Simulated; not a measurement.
**Re: response to strain**

Aim: deform Re (equal xx and yy strain of +1 %) and compute stress, forces and field gradients with LAPW, PAW and all-electron datasets made for the crystal.

Computed with an electronic-structure code (DFT PBEsol, scalar-relativistic, unless a step's input says otherwise).

## (1) The system as given

The structure is cubic, space group Fm-3m (No. 225). The conventional cell has a = 3.950 Å, b = 3.950 Å, c = 3.950 Å, α = 90.00°, β = 90.00°, γ = 90.00°. Around Re (site symmetry m-3m) lie 12 Re at 2.79 Å.

Structure file:

```xyz
1
Lattice="0.0000 1.9750 1.9750 1.9750 0.0000 1.9750 1.9750 1.9750 0.0000" Properties=species:S:1:pos:R:3 pbc="T T T"
Re    0.0000    0.0000    0.0000
```

## (2) After the deformation

Space group Fm-3m before, I4/mmm after.

## (3) Full-potential LAPW

The input, input.yaml:

```yaml
crystal:
  lattice:
    - [0.0, 1.99475, 1.975]
    - [1.99475, 0.0, 1.975]
    - [1.99475, 1.99475, 0.0]
  atoms:
    - { symbol: Re, position: [0.0, 0.0, 0.0] }
kpoints:
  mp_grid: { grid: [14, 14, 14] }
  band_path:
    path:
      - [0.0, 0.0, 0.0]
      - [0.0, 0.5, 0.5]
      - [0.25, 0.75, 0.5]
      - [0.0, 0.5, 0.0]
      - [0.0, 0.0, 0.0]
      - [0.5, 0.5, 0.0]
      - [0.3775125, 0.6224875, 0.0]
      - [-0.3775125, 0.3775125, 0.0]
      - [0.0, 0.0, 0.0]
    npoints: 5
scf:
  occupations: { method: fermi_dirac, width: 0.05 }
hamiltonian:
  xc: pbesol
  pseudopotentials: { kind: all_electron, lapw: { basis_error: 0.00025 } }
output:
  forces: true
  stress: true
  eigenvalues: true
```

Run with:

```
> dft run input.yaml --threads 1 --pin off --max-ram 3072MiB --backend cpu --events-out ev --progress --plain --runs-dir out
```

Output, cut to the lines that bear on the results:

```text
LAPW: plane waves up to 8.971 Å⁻¹, error target 2.5e-4 eV per atom; small_component_spin mean_spin; Re in spheres of 1.404 Å, 45 of its electrons in bands, Dirac shells []
[...]
Pseudopotentials: kind: all_electron
Pseudopotential: Re, LAPW, valence charge 45, Koelling and Harmon's equation, gaussian nucleus
Functional definition: PBEsol
[...]
Crystal: 1 atoms, lattice volume = 15.717 Å³
Basis set: ecut = 306.64152188721516 eV, 181 PW (Γ), exchange–correlation at level 2
Bands: 27, of which v1, the nominal top of the filled ones, is band 23 counted from 1 (22 counted from 0)
Symmetry: 16 space group operations
Space group: I4/mmm (ITA 139), of the structure as read, at distance tolerance 2.5e-5 Å
k-points: 244 of 2744
[...]
SCF iter   1: F=—  HF=-454022.226879 eV  |F-HF|=—  |Δ(HF+E_count)|=         —  Δρ=3.03e-2  dr2=6.96e-2  ethr=1.54e-4  ⟨swp⟩=3.0  Hψ=40746  notcnv=0
[...]
the basis was enlarged: its passes take 1019.9 KiB over the memory plan, 1 of 1 planned eigensolver slots
[...]
SCF iter   8: F=-454021.995641 eV  HF=-454021.995641 eV  |F-HF|=2.04e-8  |Δ(HF+E_count)|=   2.83e-7  Δρ=2.23e-5  dr2=6.11e-8  ethr=3.14e-9  ⟨swp⟩=2.0  Hψ=19487  notcnv=0
[...]
NSCF: frozen V_eff on 41 k-points
SCF converged after 8 iterations
Free energy (F): -454021.995641 eV
[...]
E sigma→0 (E₀):  -454021.990672 eV
Entropy (-TS):   -0.009937 eV (-9.937 meV/atom)
Fermi energy:    28.661845 eV
[...]
--- Forces (eV/Å), atoms counted from 1 ---
  atom   1  Re     0.00000000    -0.00000000     0.00000000
[...]
--- Stress (GPa, compression-positive) ---
      -24.744442       0.000000      -0.000000
        0.000000     -24.744442      -0.000000
       -0.000000      -0.000000     -22.893037
  P = ⅓ Tr σ = -24.1273 GPa (-241.273 kbar)
--- Band table (eV; the first three rows and the last of 244) ---
[...]
```

Wall time 41 s (1 thread of Arm Neoverse V2, shared host); peak memory 0.55 GiB.

Read from it: pressure -24.13 GPa; no gap.

## (4) Frozen-core PAW

The input, input.yaml:

```yaml
crystal:
  lattice:
    - [0.0, 1.99475, 1.975]
    - [1.99475, 0.0, 1.975]
    - [1.99475, 1.99475, 0.0]
  atoms:
    - { symbol: Re, position: [0.0, 0.0, 0.0] }
kpoints:
  mp_grid: { grid: [14, 14, 14] }
scf:
  occupations: { method: fermi_dirac, width: 0.05 }
hamiltonian:
  xc: pbesol
  pseudopotentials: { kind: paw }
output:
  forces: true
  stress: true
  eigenvalues: true
  efg: { contact_densities: true }
  write_density: true
  write_potential: true
  elf: true
  volumetric_format: npy
```

Run with:

```
> dft run input.yaml --threads 1 --pin off --max-ram 3072MiB --backend cpu --events-out ev --progress --plain --runs-dir out
```

Output, cut to the lines that bear on the results:

```text
Re: output.efg is read without spin–orbit coupling, which moves field gradients at and beside such atoms by some per cent and up to a factor of two; PAW files take it under magnetization.noncollinear and magnetization.spin_orbit
[...]
Pseudopotentials: kind: paw
Pseudopotential: Re, paw, valence charge 15, recommended cutoff 420 eV (normal)
[... 1 set-up line as earlier in the session ...]
[...]
Crystal: 1 atoms, lattice volume = 15.717 Å³
Basis set: ecut = 420 eV, 323 PW (Γ), exchange–correlation on 40×40×40 points (8 copies of the dense FFT grid, shifted against one another)
Bands: 12, of which v1, the nominal top of the filled ones, is band 8 counted from 1 (7 counted from 0)
[... 2 set-up lines as earlier in the session ...]
k-points: 244 of 2744
[...]
SCF converged after 6 iterations
Free energy (F): -10737.087775 eV
[...]
E sigma→0 (E₀):  -10737.082807 eV
Entropy (-TS):   -0.009936 eV (-9.936 meV/atom)
Fermi energy:    22.272561 eV
[...]
--- Forces (eV/Å), atoms counted from 1 ---
  atom   1  Re    -0.00000000    -0.00000000     0.00000000
[...]
--- Stress (GPa, compression-positive) ---
      -24.875114       0.000000      -0.000000
        0.000000     -24.875114      -0.000000
       -0.000000      -0.000000     -23.025501
  P = ⅓ Tr σ = -24.2586 GPa (-242.586 kbar)
--- PAW observables at the nuclei: V_zz in 10²¹ V/m², potentials from the cell's mean, atoms counted from 1 ---
  atom   1  Re V_zz =    +0.981018   η = 0.0000   by run symmetry: allowed
            electrostatic potential = -15141.681966 V   contact ρ = 9531497.598324 e/Å³
--- Band table (eV; the first three rows and the last of 244) ---
  k-point 0: bands = ["-57.7760", "-19.1318", "-19.1318", "-19.1291", "12.5827", "20.5009", "20.5009", "20.6354", "23.3528", "23.5318", "35.3128", "40.4052"]
[...]
```

It took 4.1 s on 1 thread of Arm Neoverse V2, shared host; peak memory 0.37 GiB.

Read from it: pressure -24.26 GPa; no gap; Vzz Re 0.98 (η = 0.00) (10²¹ V/m²).

The fields are shown in the conventional cell of this run's space group, carried over from its grid by interpolation.

Density in a lattice plane of the grid's cell (edges 2.82 and 3.95 Å, at 0.000 of the third edge), which holds Re.

Ten even steps from ' ' (0.19 e/Å³) to '@' (6.86 e/Å³):
```
@@@@@@##==::..          ..::==##@@@@
@@%%##++--..              ..--++##%%
++++==--..                  ..--==++
::::....                      ....::
                                    
                                    
                                    
                                    
                                    
                                    
                                    
                                    
                                    
                                    
                                    
::::....                      ....::
++++==--..                  ..--==++
@@%%##++--..              ..--++##%%
@@@@@@##==::..          ..::==##@@@@
@@@@@@%%++::..          ..::++%%@@@@
```
Columns run along the first of these edges and rows up along the second, over one cell in 18 and 20 even steps from the bottom left corner. Atoms in the plane (fractional): Re at (0.00, 0.00).

ELF in the same plane.

Values, 12 rows by 8 columns:
```
0.62 0.73 0.53 0.26 0.40 0.26 0.53 0.73
0.63 0.55 0.31 0.31 0.42 0.31 0.31 0.55
0.25 0.24 0.29 0.40 0.45 0.40 0.29 0.24
0.23 0.28 0.39 0.42 0.42 0.42 0.39 0.28
0.28 0.32 0.38 0.40 0.40 0.40 0.38 0.32
0.27 0.29 0.34 0.39 0.40 0.39 0.34 0.29
0.28 0.32 0.38 0.40 0.40 0.40 0.38 0.32
0.23 0.28 0.39 0.42 0.42 0.42 0.39 0.28
0.25 0.24 0.29 0.40 0.45 0.40 0.29 0.24
0.63 0.55 0.31 0.31 0.42 0.31 0.31 0.55
0.62 0.73 0.53 0.26 0.40 0.26 0.53 0.73
0.23 0.67 0.63 0.27 0.40 0.27 0.63 0.67
```
Columns run along the first of these edges and rows up along the second, over one cell in 8 and 12 even steps from the bottom left corner. Atoms in the plane (fractional): Re at (0.00, 0.00).

Both are smooth fields of the valence electrons: close to the nuclei they are not physical.

## (5) All-electron PAW on datasets made for the crystal

Edit input.yaml of step 4 so:

```diff
@@ -13,3 +13,3 @@
   xc: pbesol
-  pseudopotentials: { kind: paw }
+  pseudopotentials: { kind: all_electron, datasets: crystal }
 output:
@@ -19,5 +19 @@
   efg: { contact_densities: true }
-  write_density: true
-  write_potential: true
-  elf: true
-  volumetric_format: npy
```

Run with:

```
> dft run input.yaml --threads 1 --pin off --max-ram 3072MiB --backend cpu --events-out ev --progress --plain --runs-dir out
```

Output, cut to the lines that bear on the results:

```text
[...]
Re: output.efg is read without spin–orbit coupling, which moves field gradients at and beside such atoms by some per cent and up to a factor of two; PAW files take it under magnetization.noncollinear and magnetization.spin_orbit
[...]
[... 1 set-up line as earlier in the session ...]
Pseudopotential: Re, paw, valence charge 29, recommended cutoff 260 eV (normal), Koelling and Harmon's equation, gaussian nucleus
[... 1 set-up line as earlier in the session ...]
[...]
Crystal: 1 atoms, lattice volume = 15.717 Å³
Basis set: ecut = 260 eV, 169 PW (Γ), exchange–correlation on 30×30×30 points (8 copies of the dense FFT grid, shifted against one another)
Bands: 12, of which v1, the nominal top of the filled ones, is band 8 counted from 1 (7 counted from 0)
[... 2 set-up lines as earlier in the session ...]
k-points: 244 of 2744
[...]
Fermi energy:    28.661876 eV
[...]
  The terms above E_closure are by the made datasets' own strengths, without shells solved beside the bands.
--- Forces (eV/Å), atoms counted from 1 ---
  atom   1  Re     0.00000000    -0.00000000     0.00000000
[...]
--- Stress (GPa, compression-positive) ---
      -24.745075       0.000000      -0.000000
        0.000000     -24.745075      -0.000000
       -0.000000      -0.000000     -22.893347
  P = ⅓ Tr σ = -24.1278 GPa (-241.278 kbar)
  It holds what live shells' own plane waves past their cutoff add
--- PAW observables at the nuclei: V_zz in 10²¹ V/m², potentials from the cell's mean, atoms counted from 1 ---
  atom   1  Re V_zz =    +0.965547   η = 0.0000   by run symmetry: allowed
            electrostatic potential = -15138.833193 V   contact ρ = 9526456.584802 e/Å³
--- Band table (eV; the first three rows and the last of 244) ---
  k-point 0: bands = ["-51.3895", "-12.7436", "-12.7436", "-12.7409", "18.9687", "26.8900", "26.8900", "27.0245", "29.7426", "29.9217"]
[...]
```

Wall time 19 s (1 thread of Arm Neoverse V2, shared host); peak memory 0.65 GiB.

This run gives: pressure -24.13 GPa; no gap; Vzz Re 0.97 (η = 0.00) (10²¹ V/m²).

## (6) Stress and forces compared

Stress (GPa, compression positive):

| method | xx | yy | zz | yz | xz | xy |
| --- | --- | --- | --- | --- | --- | --- |
| LAPW | -24.74 | -24.74 | -22.89 | 0.00 | 0.00 | 0.00 |
| PAW | -24.88 | -24.88 | -23.03 | 0.00 | 0.00 | 0.00 |
| crystal datasets | -24.75 | -24.75 | -22.89 | 0.00 | 0.00 | 0.00 |

```
          method  pressure (GPa)  Vzz Re (10²¹ V/m²)  SCF cycles, all passes
            LAPW          -24.13                   –                       8
             PAW          -24.26                0.98                       6
crystal datasets          -24.13                0.97                       7
```

## (7) Summary of results

| quantity | value |
| --- | --- |
| pressure | LAPW -24.13, PAW -24.26, crystal datasets -24.13 GPa |
| largest shear or deviatoric stress (LAPW) | 1.23 GPa |

**Reading.** The largest part of the stress beyond the pressure is 1.23 GPa in size, in the zz component. No run of the undeformed cell stands beside it, so the pressure holds what the given cell had before the change. PAW: stress within 0.13 GPa of LAPW. Crystal datasets: stress within 0.01 GPa of LAPW. Spin-orbit coupling is left out, though the cell holds Re; in elements this heavy it can shift bands and gaps by tenths of an eV.
